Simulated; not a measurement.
# Rh (P6_3/mmc): check of PAW against all-electron LAPW in Python

How well does PAW follow the all-electron answer for Rh (P6_3/mmc)? The task is a check of PAW against all-electron LAPW, for Rh (P6_3/mmc).

All numbers are computed with an electronic-structure code, driven from Python. The levels of theory stand in the script.

## (1) Starting point

The structure is hexagonal, space group P6_3/mmc (No. 194). The conventional cell has a = 2.692 Å, b = 2.692 Å, c = 8.798 Å, α = 90.00°, β = 90.00°, γ = 120.00°. Rh (site symmetry -3m) is surrounded by 12 Rh at 2.69 Å. Rh (site symmetry -6m2) is surrounded by 12 Rh at 2.69 Å.

The script reads rh.cif:

```cif
data_Rh
_cell_length_a 2.691745
_cell_length_b 2.691745
_cell_length_c 8.798070
_cell_angle_alpha 90.00000
_cell_angle_beta 90.00000
_cell_angle_gamma 120.00000
_symmetry_space_group_name_H-M 'P 1'
_symmetry_Int_Tables_number 1
loop_
_symmetry_equiv_pos_as_xyz
'x, y, z'
loop_
_atom_site_label
_atom_site_type_symbol
_atom_site_fract_x
_atom_site_fract_y
_atom_site_fract_z
Rh1 Rh    0.000000    0.000000    0.000000
Rh2 Rh    0.333333    0.666667    0.250000
Rh3 Rh    0.000000    0.000000    0.500000
Rh4 Rh    0.666667    0.333333    0.750000
```

## (2) The script

Input file run_paw_lapw.py:

```python
# -*- coding: utf-8 -*-
"""PAW against all-electron LAPW for Rh."""

import dft
from ase.io import read
import numpy as np
from tabulate import tabulate

TOLERANCE = 1e-09
FILLING = "fermi_dirac"
SIGMA = 0.1
KMESH = (11, 11, 3)
FUNCTIONAL = "pbesol"


def count_gap(report):
    # lowest empty less highest filled band, counting bands; zero where they overlap
    return max(report.get("gap_by_band_count_ev") or 0.0, 0.0)

atoms = read("rh.cif")
crystal = dft.Crystal.from_ase(atoms)

base = crystal.calculation()
base = base.scf(tolerance=TOLERANCE)
base = base.occupations(FILLING, width=SIGMA)
base = base.kpoints(*KMESH, center="gamma")
base = base.functional(FUNCTIONAL)
base = base.stress().forces()
base = base.band_table()
variants = {
    "PAW": base.pseudopotentials("paw"),
    "LAPW": base.pseudopotentials("all_electron", lapw=True),
}
# totals differ by the cores that each treatment holds, so compare what does not depend on them
rows = []
for label, variant in variants.items():
    report = variant.run().report
    levels = np.array(report["eigenvalues_ev"][0]) - report["fermi_energy_ev"]
    print(label, "levels at the first k-point near E_F:", np.round(levels[np.abs(levels) < 5], 3))
    rows.append((label, report["n_electrons"], np.trace(report["stress_gpa"]) / 3, float(np.abs(report["forces_ev_ang"]).max()), count_gap(report)))
print(tabulate(rows, headers=["treatment", "electrons in bands", "P GPa", "max force component eV/A", "gap by band count eV"], floatfmt=".4f", tablefmt="simple"))
```

## (3) The calls as engine input

The package turns the script's settings into the engine's input (first run):

```yaml
crystal:
  lattice:
    - [2.691745, 0.0, 0.0]
    - [-1.3458724999999994, 2.331119550509744, 0.0]
    - [0.0, 0.0, 8.79807]
  atoms:
    - { symbol: Rh, position: [0.0, 0.0, 0.0] }
    - { symbol: Rh, position: [0.333333, 0.666667, 0.25] }
    - { symbol: Rh, position: [0.0, 0.0, 0.5] }
    - { symbol: Rh, position: [0.666667, 0.33333299999999993, 0.75] }
kpoints:
  mp_grid:
    grid: [11, 11, 3]
    shift: [0.0, 0.0, 0.0]
hamiltonian:
  xc: pbesol
  pseudopotentials:
    kind: paw
scf:
  convergence:
    dr2_threshold: 1.0e-09
  occupations:
    method: fermi_dirac
    width: 0.1
output:
  forces: true
  stress: true
  eigenvalues: true
```

## (4) Running it

The run is started by

```console
> python run_paw_lapw.py
```

What it wrote:

```text
DeckWarning: the atoms were moved onto the symmetric positions of the space group found under crystal.symmetry.tolerance 1.0e-5 (fractional; no operation is sought that the atoms, as they stand in a round, miss by more than twice it, and no atom is moved by as much as it), and the run uses the moved positions. Before [...]
DeckWarning: basis.ecutwfc = 420 eV, auto-derived from the records' recommended cutoffs: set by Rh (normal level)
DeckWarning: output.stress: scf.convergence.dr2_threshold = 1e-9 eV is looser than the 4e-10 eV advised for a printed stress (1e-10 eV for each atom of the cell: 4). What an SCF threshold leaves in a stress goes as its square root, and in the free energy as the threshold itself, and one threshold admits the most on a [...]
PAW levels at the first k-point near E_F: [-3.252 -3.222 -3.163 -3.163 -3.12  -3.12  -3.118 -2.74  -2.74  -2.635
 -2.635 -1.436 -1.436 -0.842 -0.842 -0.348 -0.348  0.427  0.427  0.611]
LAPW levels at the first k-point near E_F: [-3.255 -3.224 -3.162 -3.162 -3.119 -3.119 -3.117 -2.739 -2.739 -2.635
 -2.635 -1.436 -1.436 -0.843 -0.843 -0.347 -0.347  0.428  0.428  0.609]
treatment      electrons in bands    P GPa    max force component eV/A    gap by band count eV
-----------  --------------------  -------  --------------------------  ----------------------
PAW                       68.0000  -5.1947                      0.0000                  0.0000
LAPW                     108.0000  -5.2057                      0.0000                  0.0000
```

(Warnings from the package without file and line, shortened.)

Wall time 86 s (1 thread of Arm Neoverse V1, shared host); peak memory 0.82 GiB.

## (5) What changed from run to run

The engine's inputs for the other runs:

Run 2, against run 1:

```diff
@@ -18 +18,2 @@
-    kind: paw
+    kind: all_electron
+    lapw: {}
```

## (6) What each run gave

One row for each of the 2 runs:

```csv
run,potentials,energy (eV/atom),pressure (GPa),SCF cycles,CPU time (s)
1,paw,-6338.7434,-5.19,7,3.4
2,all_electron,-130123.1686,-5.21,12,76
```

Energies are free energies F = E - TS of the smeared occupations. Totals under unlike functionals or potentials can't be compared directly.

## (7) What came out

| quantity | value |
| --- | --- |
| runs compared | 2 |
| difference in pressure | 0.01 GPa |

PAW gives -5.195 GPa and LAPW -5.206 GPa, 0.011 GPa apart. They took 3.4 and 75.7 s of processor time. No spin polarisation was allowed. The mesh is modest for a metal, so energies can be off by several to tens of meV an atom and pressures by half a GPa or more; differences at equal mesh fare better. At these settings the cell as given stands under about -5 GPa, so it isn't at this functional's equilibrium volume. This isn't the structure that Rh takes at ambient conditions. Pressure is positive in compression; the treatments may keep other shells as core, so totals and counts of electrons can differ. 
